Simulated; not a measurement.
# Ti5Si: optical response

Aim: for Ti5Si, tighten the relaxation for response calculations, get the dielectric function, estimate band transport and compute the clamped-ion elastic constants.

Program: an electronic-structure code. Level of theory: DFT PBEsol, scalar-relativistic, plane waves, PAW. These are calculated values, not measurements.

1 further run of the same task is left out (set aside as unsound or not needed).

### Step 1. The starting structure

It takes space group R32 (No. 155, trigonal). Conventional cell: a = 4.980 Å, b = 4.980 Å, c = 13.197 Å, α = 90.00°, β = 90.00°, γ = 120.00°. Ti (site symmetry 3) is surrounded by 9 Ti at 2.80 to 2.90 Å and 3 Si at 2.88 Å. Around Ti (site symmetry 2) lie 8 Ti at 2.65 to 2.85 Å and 2 Si at 2.68 Å. Around Si (site symmetry 32) lie 12 Ti at 2.68 to 2.88 Å.

Structure file:

```cif
data_structure
_symmetry_space_group_name_H-M 'R32:H'
_symmetry_Int_Tables_number 155
_cell_length_a 4.9795
_cell_length_b 4.9795
_cell_length_c 13.1972
_cell_angle_alpha 90.000
_cell_angle_beta 90.000
_cell_angle_gamma 120.000
_cell_volume 283.39
loop_
_atom_site_label
_atom_site_type_symbol
_atom_site_symmetry_multiplicity
_atom_site_Wyckoff_symbol
_atom_site_fract_x
_atom_site_fract_y
_atom_site_fract_z
_atom_site_occupancy
Ti1 Ti 6 c 0.33333 0.66667 0.81788 1
Ti2 Ti 9 d 0.60462 0.00000 0.00000 1
Si1 Si 3 b 0.66667 0.33333 0.83333 1
```

It goes back to an entry of the Materials Project, which need not be the stable form.

It is the result of an earlier relaxation at this level (volume 15.74 Å³/atom; gap on the mesh: none (metal)).

### Step 2. Relaxing to 0.001 eV/Å, with the smearing for a metal

The response runs start from a cell at rest, found with their own mesh and filling of the bands.

input.yaml reads:

```yaml
crystal:
  lattice:
    - [2.4897678667, 1.437468148, 4.3990762172]
    - [-2.4897678667, 1.437468148, 4.3990762172]
    - [0.0, -2.8749362961, 4.3990762172]
  atoms:
    - { symbol: Ti, position: [0.1512178647, 0.1512178647, 0.1512178647] }
    - { symbol: Ti, position: [0.6046246926, 0.3953753074, 0.0] }
    - { symbol: Ti, position: [0.0, 0.6046246926, 0.3953753074] }
    - { symbol: Ti, position: [0.8487821353, 0.8487821353, 0.8487821353] }
    - { symbol: Ti, position: [0.3953753074, 0.0, 0.6046246926] }
    - { symbol: Si, position: [0.5, 0.5, 0.5] }
basis:
  ecutwfc: 420
kpoints:
  mp_grid: { grid: [12, 12, 12] }
hamiltonian:
  xc: pbesol
scf:
  occupations: { method: fermi_dirac, width: 0.15 }
output:
  forces: true
  stress: true
  eigenvalues: true
relax:
  adjacent_minimum: "off"
  f_tol: 0.001
  max_steps: 60
  cell: { stress_tol: 0.01 }
```

On the command line:

```
$ dft run input.yaml --threads 2 --pin off --max-ram 6144MiB --backend cpu --events-out ev --progress --plain --runs-dir out
```

What it wrote:

```text
Warning: RAYON_NUM_THREADS=2 ignored (pool sized by the plan → 2); use --threads N
band count auto-derived: 40 (N_el = 64.0; filled up to band 32; 39 by the electrons, moments and atoms)
Engine: dft, x86_64-unknown-linux-gnu
Pseudopotentials: kind: paw
Pseudopotential: Ti, paw, valence charge 12, recommended cutoff 420 eV (normal), Ti.paw
Pseudopotential: Si, paw, valence charge 4, recommended cutoff 420 eV (normal), Si.paw
Functional definition: PBEsol
  exchange = pbesol_x
  correlation = pbesol_c
Crystal: 6 atoms, lattice volume = 94.465 Å³
Basis set: ecut = 420 eV, 1875 PW (Γ), exchange–correlation on 72×72×72 points (8 copies of the dense FFT grid, shifted against one another)
Bands: 40, of which v1, the nominal top of the filled ones, is band 32 counted from 1 (31 counted from 0)
Symmetry: 6 space group operations
Space group: R32 (ITA 155), of the structure as read, at distance tolerance 4.6e-5 Å
k-points: 189 of 1728 (time reversal used)
Non-local potential: Ti, projectors of the file, l = 0: 3, l = 1: 2, l = 2: 3, l = 3: 1
Non-local potential: Si, projectors of the file, l = 0: 2, l = 1: 2, l = 2: 2
PAW form: soft (Blöchl's): semilocal exchange-correlation on the pseudo side does not see the compensation charge
PAW frozen core: Ti, regenerated for the run's functional, and the local potential with it (the file was generated under x = pbe(κ = 0.804, μ = 0.2195149727645171), c = pbe(β = 0.06672455060314922))
PAW frozen core: Si, regenerated for the run's functional, and the local potential with it (the file was generated under x = pbe(κ = 0.804, μ = 0.2195149727645171), c = pbe(β = 0.06672455060314922))
PAW one-centre angular grid: Ti, 590 points (default); XC on 64 Gauss nodes
PAW one-centre angular grid: Si, 110 points (default); XC on 64 Gauss nodes
Initial density: superposition of atomic densities (neutral atoms: chi_scale 0, normalization atom), corrected by the library's trained network
Initial wavefunctions: pseudopotential atomic-orbital guess
Functional: x = pbesol(κ = 0.804, μ = 0.12345679012345678), c = pbesol(β = 0.046)
SCF iter   1: F=—  HF=-12993.200920 eV  |F-HF|=—  |Δ(HF+E_count)|=         —  Δρ=9.51e-3  dr2=9.62e-2  ethr=1.77e-3  ⟨swp⟩=6.9  Hψ=31446  notcnv=0
preconditioner: auto → Kerker (q_TF=auto, 2.557 Å⁻¹)  [metal: Δε(μ)=0.002 eV  Ē_g=3.541 eV  σ=0.150 eV  W_gap=0.00  n_scr=26 (ndim 8)  ℏωp=18.7 eV  f_vac=0.000  D(μ)=5.55/eV (n_scr^D=58)]
SCF iter   2: F=—  HF=-12993.179450 eV  |F-HF|=—  |Δ(HF+E_count)|=   2.15e-2  Δρ=4.32e-3  dr2=2.35e-2  ethr=1.50e-4  ⟨swp⟩=2.0  Hψ=11971  notcnv=0
SCF iter   3: F=—  HF=-12993.173142 eV  |F-HF|=—  |Δ(HF+E_count)|=   6.31e-3  Δρ=8.89e-4  dr2=1.22e-3  ethr=3.68e-5  ⟨swp⟩=2.0  Hψ=9310  notcnv=0
SCF iter   4: F=—  HF=-12993.172836 eV  |F-HF|=—  |Δ(HF+E_count)|=   3.07e-4  Δρ=1.42e-4  dr2=2.84e-5  ethr=1.91e-6  ⟨swp⟩=2.0  Hψ=9735  notcnv=0
SCF iter   5: F=—  HF=-12993.172812 eV  |F-HF|=—  |Δ(HF+E_count)|=   2.43e-5  Δρ=2.73e-5  dr2=6.12e-7  ethr=4.44e-8  ⟨swp⟩=2.0  Hψ=10862  notcnv=0
SCF iter   6: F=-12993.172812 eV  HF=-12993.172812 eV  |F-HF|=3.07e-8  |Δ(HF+E_count)|=   1.82e-9  Δρ=7.73e-6  dr2=5.66e-8  ethr=1.56e-10  ⟨swp⟩=6.3  Hψ=28013  notcnv=0
SCF 1 converged in 6 iterations: F = -12993.172812 eV  dr2 = 5.66e-8
relax step   1: F+E_penalty+E_count = -12993.17281156 eV  Δ(F+E_penalty+E_count) = +0.000e0 eV  max|allowed force component| = 1.226e-1 eV/Å  Δτ_max = 0.0000 Å  P = +0.223 GPa  Ω = 94.465 Å³  (6 SCF iters, dr2 threshold 1.00e-7 eV, accepted)
Crystal: 6 atoms, lattice volume = 94.815 Å³
Initial density: handed on by an earlier stage of this run
Initial wavefunctions: those handed on with the density
iter 1 solved again at ethr=1.30e-5 eV; its pass at ethr=3.10e-3 eV (dr2=8.33e-3 eV) is discarded
SCF iter   1: F=—  HF=-12993.176289 eV  |F-HF|=—  |Δ(HF+E_count)|=         —  Δρ=2.30e-3  dr2=8.11e-3  ethr=1.30e-5  ⟨swp⟩=2.0  Hψ=32314  notcnv=0
preconditioner: auto → Kerker (q_TF=auto, 2.555 Å⁻¹)  [metal: Δε(μ)=0.004 eV  Ē_g=3.490 eV  σ=0.150 eV  W_gap=0.01  n_scr=26 (ndim 8)  ℏωp=18.7 eV  f_vac=0.000  D(μ)=6.04/eV (n_scr^D=58)]
SCF iter   2: F=—  HF=-12993.175268 eV  |F-HF|=—  |Δ(HF+E_count)|=   1.02e-3  Δρ=1.11e-3  dr2=1.96e-3  ethr=1.27e-5  ⟨swp⟩=1.0  Hψ=7560  notcnv=0
SCF iter   3: F=—  HF=-12993.174868 eV  |F-HF|=—  |Δ(HF+E_count)|=   4.00e-4  Δρ=2.14e-4  dr2=7.03e-5  ethr=3.07e-6  ⟨swp⟩=2.0  Hψ=9083  notcnv=0
SCF iter   4: F=—  HF=-12993.174836 eV  |F-HF|=—  |Δ(HF+E_count)|=   3.14e-5  Δρ=3.80e-5  dr2=1.46e-6  ethr=1.10e-7  ⟨swp⟩=2.0  Hψ=9756  notcnv=0
iter 5 did not close the SCF: its close was put off for the readings that it lacked (scf_convergence_deferred on its scf_iter line)
SCF iter   5: F=-12993.174836 eV  HF=-12993.174836 eV  |F-HF|=6.55e-8  |Δ(HF+E_count)|=   2.30e-7  Δρ=9.74e-6  dr2=1.12e-7  ethr=2.28e-9  ⟨swp⟩=2.6  Hψ=13456  notcnv=0
SCF iter   6: F=-12993.174836 eV  HF=-12993.174836 eV  |F-HF|=7.17e-9  |Δ(HF+E_count)|=   2.46e-8  Δρ=2.94e-6  dr2=9.17e-9  ethr=1.74e-10  ⟨swp⟩=3.0  Hψ=26826  notcnv=0
SCF 2 converged in 6 iterations: F = -12993.174836 eV  dr2 = 9.17e-9
relax step   2: F+E_penalty+E_count = -12993.17483610 eV  Δ(F+E_penalty+E_count) = -2.025e-3 eV  max|allowed force component| = 6.406e-2 eV/Å  Δτ_max = 0.0279 Å  P = -0.348 GPa  Ω = 94.815 Å³  energy of the carried Pulay correction = -3.629e-5 eV  (6 SCF iters, dr2 threshold 6.00e-7 eV, accepted)
Crystal: 6 atoms, lattice volume = 94.664 Å³
iter 1 solved again at ethr=7.96e-7 eV; its pass at ethr=3.10e-3 eV (dr2=5.09e-4 eV) is discarded
SCF iter   1: F=—  HF=-12993.175719 eV  |F-HF|=—  |Δ(HF+E_count)|=         —  Δρ=5.56e-4  dr2=4.95e-4  ethr=7.96e-7  ⟨swp⟩=2.6  Hψ=34363  notcnv=0
preconditioner: auto → Kerker (q_TF=auto, 2.556 Å⁻¹)  [metal: Δε(μ)=0.006 eV  Ē_g=3.499 eV  σ=0.150 eV  W_gap=0.01  n_scr=26 (ndim 8)  ℏωp=18.7 eV  f_vac=0.000  D(μ)=5.94/eV (n_scr^D=58)]
SCF iter   2: F=—  HF=-12993.175633 eV  |F-HF|=—  |Δ(HF+E_count)|=   8.58e-5  Δρ=2.97e-4  dr2=1.67e-4  ethr=7.73e-7  ⟨swp⟩=1.0  Hψ=7561  notcnv=0
SCF iter   3: F=—  HF=-12993.175586 eV  |F-HF|=—  |Δ(HF+E_count)|=   4.65e-5  Δρ=5.31e-5  dr2=5.88e-6  ethr=2.61e-7  ⟨swp⟩=2.0  Hψ=9551  notcnv=0
iter 4 did not close the SCF: its close was put off for the readings that it lacked (scf_convergence_deferred on its scf_iter line)
SCF iter   4: F=-12993.175584 eV  HF=-12993.175585 eV  |F-HF|=9.85e-8  |Δ(HF+E_count)|=   1.81e-6  Δρ=1.20e-5  dr2=1.72e-7  ethr=9.19e-9  ⟨swp⟩=2.0  Hψ=9744  notcnv=0
iter 5 did not close the SCF: its close was put off for the readings that it lacked (scf_convergence_deferred on its scf_iter line)
SCF iter   5: F=-12993.175585 eV  HF=-12993.175585 eV  |F-HF|=6.96e-9  |Δ(HF+E_count)|=   3.32e-8  Δρ=3.27e-6  dr2=1.09e-8  ethr=2.69e-10  ⟨swp⟩=2.1  Hψ=10828  notcnv=0
SCF iter   6: F=-12993.175585 eV  HF=-12993.175585 eV  |F-HF|=4.04e-10  |Δ(HF+E_count)|=   3.11e-9  Δρ=8.39e-7  dr2=5.77e-10  ethr=1.71e-11  ⟨swp⟩=1.0  Hψ=22990  notcnv=0
SCF 3 converged in 6 iterations: F = -12993.175585 eV  dr2 = 5.77e-10
relax step   3: F+E_penalty+E_count = -12993.17558453 eV  Δ(F+E_penalty+E_count) = -7.484e-4 eV  max|allowed force component| = 1.719e-3 eV/Å  Δτ_max = 0.0061 Å  P = -0.086 GPa  Ω = 94.664 Å³  energy of the carried Pulay correction = -2.067e-5 eV  (6 SCF iters, dr2 threshold 5.96e-7 eV, accepted)
[... 13 lines left out ...]
relax step   4: F+E_penalty+E_count = -12993.17561307 eV  Δ(F+E_penalty+E_count) = -2.853e-5 eV  max|allowed force component| = 2.873e-3 eV/Å  Δτ_max = 0.0003 Å  P = -0.005 GPa  Ω = 94.601 Å³  energy of the carried Pulay correction = -1.415e-5 eV  (6 SCF iters, dr2 threshold 2.89e-8 eV, accepted)
[... 10 lines left out ...]
relax step   5: F+E_penalty+E_count = -12993.17560129 eV  Δ(F+E_penalty+E_count) = +1.177e-5 eV  max|allowed force component| = 7.647e-3 eV/Å  Δτ_max = 0.0019 Å  P = +0.004 GPa  Ω = 94.598 Å³  energy of the carried Pulay correction = -1.381e-5 eV  (6 SCF iters, dr2 threshold 7.31e-10 eV, rejected (line search))
[... 12 lines left out ...]
relax step   6: F+E_penalty+E_count = -12993.17561745 eV  Δ(F+E_penalty+E_count) = -4.385e-6 eV  max|allowed force component| = 7.107e-5 eV/Å  Δτ_max = 0.0005 Å  P = +0.000 GPa  Ω = 94.596 Å³  energy of the carried Pulay correction = -1.359e-5 eV  (8 SCF iters, accepted)
Initial wavefunctions: pseudopotential atomic-orbital guess (no wavefunctions were taken with the density)
iter 1 solved again at ethr=5.65e-7 eV; its pass at ethr=3.10e-3 eV (dr2=3.61e-4 eV) is discarded
SCF iter   1: F=—  HF=-12993.175646 eV  |F-HF|=—  |Δ(HF+E_count)|=         —  Δρ=1.10e-6  dr2=4.36e-10  ethr=5.65e-7  ⟨swp⟩=3.1  Hψ=47362  notcnv=0
eigensolver tolerance schedule: the retry pair's looser diagonalisation over-reported the residual by 828566.41 of it (diagonalisation noise at an unbounded share of the residual, at the tolerance the schedule requests for it); recorded, not acted on — ethr = c·dr2/N_el stays at c = 1.0e-1
SCF iter   2: F=—  HF=-12993.175630 eV  |F-HF|=—  |Δ(HF+E_count)|=   1.55e-5  Δρ=5.89e-7  dr2=1.29e-10  ethr=1.00e-12  ⟨swp⟩=4.2  Hψ=21442  notcnv=0
SCF iter   3: F=—  HF=-12993.175630 eV  |F-HF|=—  |Δ(HF+E_count)|=  2.18e-11  Δρ=3.50e-7  dr2=3.90e-11  ethr=1.00e-12  ⟨swp⟩=1.0  Hψ=7560  notcnv=0
iter 4 did not close the SCF: its close was put off for the readings that it lacked (scf_convergence_deferred on its scf_iter line)
SCF iter   4: F=-12993.175630 eV  HF=-12993.175630 eV  |F-HF|=3.64e-12  |Δ(HF+E_count)|=  1.09e-11  Δρ=2.73e-8  dr2=5.49e-13  ethr=1.00e-12  ⟨swp⟩=1.0  Hψ=7560  notcnv=0
iter 5 did not close the SCF: its close was put off for the readings that it lacked (scf_convergence_deferred on its scf_iter line)
SCF iter   5: F=-12993.175630 eV  HF=-12993.175630 eV  |F-HF|=3.64e-12  |Δ(HF+E_count)|=  3.64e-12  Δρ=7.91e-9  dr2=5.24e-14  ethr=1.00e-12  ⟨swp⟩=1.0  Hψ=7560  notcnv=0
iter 6 did not close the SCF: its close was put off for the readings that it lacked (scf_convergence_deferred on its scf_iter line)
SCF iter   6: F=-12993.175630 eV  HF=-12993.175630 eV  |F-HF|=3.64e-12  |Δ(HF+E_count)|=  1.82e-12  Δρ=4.93e-9  dr2=2.22e-14  ethr=1.00e-12  ⟨swp⟩=1.0  Hψ=7560  notcnv=0
iter 7 did not close the SCF: its close was put off for the readings that it lacked (scf_convergence_deferred on its scf_iter line)
SCF iter   7: F=-12993.175630 eV  HF=-12993.175630 eV  |F-HF|=0.00e0  |Δ(HF+E_count)|=  1.82e-12  Δρ=1.84e-9  dr2=3.48e-15  ethr=1.00e-12  ⟨swp⟩=1.0  Hψ=7560  notcnv=0
SCF iter   8: F=-12993.175630 eV  HF=-12993.175630 eV  |F-HF|=3.64e-12  |Δ(HF+E_count)|=    0.00e0  Δρ=7.93e-10  dr2=5.33e-16  ethr=1.00e-12  ⟨swp⟩=1.9  Hψ=16216  notcnv=0
SCF 7 converged in 8 iterations: F = -12993.175630 eV  dr2 = 5.33e-16
relax step   7: F+E_penalty+E_count = -12993.17563033 eV  Δ(F+E_penalty+E_count) = -1.288e-5 eV  max|allowed force component| = 7.226e-5 eV/Å  Δτ_max = 0.0000 Å  P = +0.001 GPa  Ω = 94.596 Å³  stress off target by 9.65e-4 GPa  SCF on the basis re-selected at this cell (its energy is not comparable with the rows above)  (8 SCF iters)
basis re-selected at this cell: Δ(F+E_penalty+E_count) = -1.288e-5 eV, ΔP = +0.000 GPa vs the last step (what re-selecting the basis moved, of the pressure what is left beyond the Pulay correction that the steps carried, after the strain that the cell walked since its last selection, with what the two solves' SCF thresholds leave and, on support functions, any second-order correction that the steps lacked; it is no measure of the basis error at this ecutwfc). This SCF's stress stands 9.65e-4 GPa from its target on what of the cell is left free (relax.cell.stress_tol is 1.00e-2 GPa) and its largest allowed force component is 7.23e-5 eV/Å (relax.f_tol is 1.00e-3 eV/Å): within both
SCF converged after 8 iterations
Free energy (F): -12993.175630 eV
Harris-Foulkes:  -12993.175630 eV  (|F-HF|=3.64e-12)
Internal energy: -12992.730108 eV  (E = F + TS)
E sigma→0 (E₀):  -12992.952869 eV
Entropy (-TS):   -0.445522 eV (-74.254 meV/atom)
Fermi energy:    13.740253 eV
--- Per-component energies (eV) ---
  E_band       = -717.420166
  E_kinetic    = 1412.020720
  E_local      = -4236.759066  (includes V_loc(G=0)·N_el)
  E_nonlocal   = 73.309148
  E_hartree    = 1775.705293
  E_xc         = -542.214971
  E_vxc        = -659.763941  (∫ρ·V_xc dr)
  E_paw        = -5613.066921  (= ΣΔE_a)
  E_vpaw       = -857.638184  (= ΣTr[D̂ρ^β])
  E_aug_tail   = 0.000570  (compensation charges beyond the density's cutoff)
  E_ewald      = -5862.453364
  E_core_change = 0.728482  (= ΣΔE_core)
  E_smearing   = -0.445522  (= −TS)
  E_closure    = 0.000000  (closes the sum)
  Σ components = -12993.175630   (vs F -12993.175630, Δ=0.00e0)
--- Forces (eV/Å), atoms counted from 1 ---
  atom   1  Ti    -0.00000000    -0.00000000     0.00000128
  atom   2  Ti    -0.00007226     0.00000000     0.00000000
  atom   3  Ti     0.00003613    -0.00006258    -0.00000000
  atom   4  Ti     0.00000000     0.00000000    -0.00000128
  atom   5  Ti     0.00003613     0.00006258     0.00000000
  atom   6  Si     0.00000000    -0.00000000    -0.00000000
  max |Σ_I F_I| component: 6.48e-17 eV/Å
--- Stress (GPa, compression-positive) ---
        0.000347      -0.000000       0.000000
       -0.000000       0.000347      -0.000000
        0.000000      -0.000000       0.000965
  P = ⅓ Tr σ = 0.0006 GPa (0.006 kbar)
--- Band table (eV; the first three rows and the last of 189) ---
  k-point 0: bands = ["-42.6724", "-42.5842", "-42.4501", "-42.2897", "-42.2897", "-19.3425", "-19.2318", "-19.1567", "-19.1567", "-19.0919", "-19.0860", "-19.0860", "-18.8584", "-18.8584", "-18.6421", "-18.6421", "-18.5958", "-18.5783", "-18.3128", "-18.3128", "4.6829", "10.0393", "11.0032", "11.0032", "11.9073", "11.9834", "12.6038", "12.6038", "12.8406", "12.8406", "12.9323", "13.6627", "13.6627", "13.7015", "14.8225", "14.8225", "15.2950", "15.2970", "15.5837", "15.5837"]
  k-point 1: bands = ["-42.6705", "-42.5852", "-42.4484", "-42.2925", "-42.2897", "-19.3403", "-19.2301", "-19.1663", "-19.1526", "-19.1252", "-19.0682", "-19.0426", "-18.8612", "-18.8529", "-18.6575", "-18.6406", "-18.5978", "-18.5781", "-18.3238", "-18.3162", "4.7321", "9.9764", "10.9431", "11.0303", "11.8365", "12.1046", "12.4835", "12.5638", "12.7398", "12.8741", "13.0164", "13.6771", "13.7046", "13.7483", "14.7676", "14.8462", "15.2974", "15.3599", "15.4817", "15.5724"]
  k-point 2: bands = ["-42.6651", "-42.5881", "-42.4433", "-42.3004", "-42.2897", "-19.3345", "-19.2224", "-19.1808", "-19.1585", "-19.1366", "-19.0244", "-18.9929", "-18.8698", "-18.8389", "-18.6851", "-18.6480", "-18.5998", "-18.5860", "-18.3546", "-18.3250", "4.8726", "9.7789", "10.9601", "11.0400", "11.6240", "12.1485", "12.4516", "12.5070", "12.5795", "12.8997", "13.1309", "13.6334", "13.8350", "13.8850", "14.7025", "14.8823", "15.1928", "15.3282", "15.5532", "15.5935"]
  k-point 188: bands = ["-42.6460", "-42.5858", "-42.4758", "-42.2898", "-42.2898", "-19.3269", "-19.2181", "-19.2181", "-19.0757", "-18.9777", "-18.9777", "-18.9696", "-18.8830", "-18.8830", "-18.8444", "-18.6547", "-18.6547", "-18.6430", "-18.3202", "-18.3202", "5.6761", "8.6909", "10.3999", "10.3999", "11.6439", "11.8757", "12.2440", "12.2440", "13.0378", "13.1851", "13.1851", "13.5090", "13.9574", "13.9574", "14.7046", "15.1048", "15.1048", "15.4477", "15.4477", "15.5065"]
--- Relaxed structure (6 steps of the walk, 5 accepted, 1 SCFs on fresh bases) ---
  F+E_penalty+E_count = -12993.17563033 eV   max|allowed force component| = 7.226e-5 eV/Å   (the final SCF, on the basis selected at the relaxed cell)
  cell:  # Å, volume = 94.5958 Å³
    - [2.491676483016319, 1.4385700881862677, 4.3984331333703555]
    - [-2.491676483016319, 1.4385700881862677, 4.3984331333703555]
    - [-4.541205437524192e-35, -2.877140176422528, 4.398433133354004]
  atoms:
    - { symbol: Ti, position: [0.14954236673570095, 0.14954236673570095, 0.14954236673570095] }
    - { symbol: Ti, position: [0.6023942922864229, 0.3976057077135769, -1.1102230246251565e-16] }
    - { symbol: Ti, position: [0.0, 0.6023942922864229, 0.3976057077135768] }
    - { symbol: Ti, position: [0.8504576332642988, 0.8504576332642988, 0.8504576332642988] }
    - { symbol: Ti, position: [0.3976057077135768, -5.551115123125783e-17, 0.6023942922864227] }
    - { symbol: Si, position: [0.49999999999999994, 0.49999999999999994, 0.4999999999999999] }
```

Run time: 3.6 min. Hardware: 2 threads of Oxide Virtual Turin-like (Zen 5), shared host; peak memory 0.86 GiB.

The steps of the relaxation:

```
step  energy from step 1 (eV/cell)  largest force component (eV/Å)  pressure (GPa)  volume (Å³)
   1                        0.0000                          0.1226            0.22        94.46
   2                       -0.0020                          0.0641           -0.35        94.82
   3                       -0.0028                          0.0017           -0.09        94.66
   4                       -0.0028                          0.0029           -0.01        94.60
   5                       -0.0028                          0.0076            0.00        94.60
   6                       -0.0028                          0.0001            0.00        94.60
   7                       -0.0028                          0.0001            0.00        94.60
```

Step 1 is the start. Step 7 repeats the geometry before it on a plane-wave basis chosen anew for that cell, so its energy need not be comparable with the rows above. Step 5 was tried and not accepted.

Lengths and angles in the start's conventional setting:

|  | before | after | change |
| --- | --- | --- | --- |
| a (Å) | 4.980 | 4.983 | +0.1 % |
| b (Å) | 4.980 | 4.983 | +0.1 % |
| c (Å) | 13.197 | 13.195 | 0.0 % |
| volume (Å³/atom) | 15.74 | 15.77 | +0.1 % |
| shortest distance (Å) | 2.648 | 2.644 | -0.2 % |
| space group (0.01 Å) | R32 | R32 | same |

The run keeps the 6 symmetry operations of the start, so it could not have lowered the symmetry.

(Continued in part 2 of 2.)
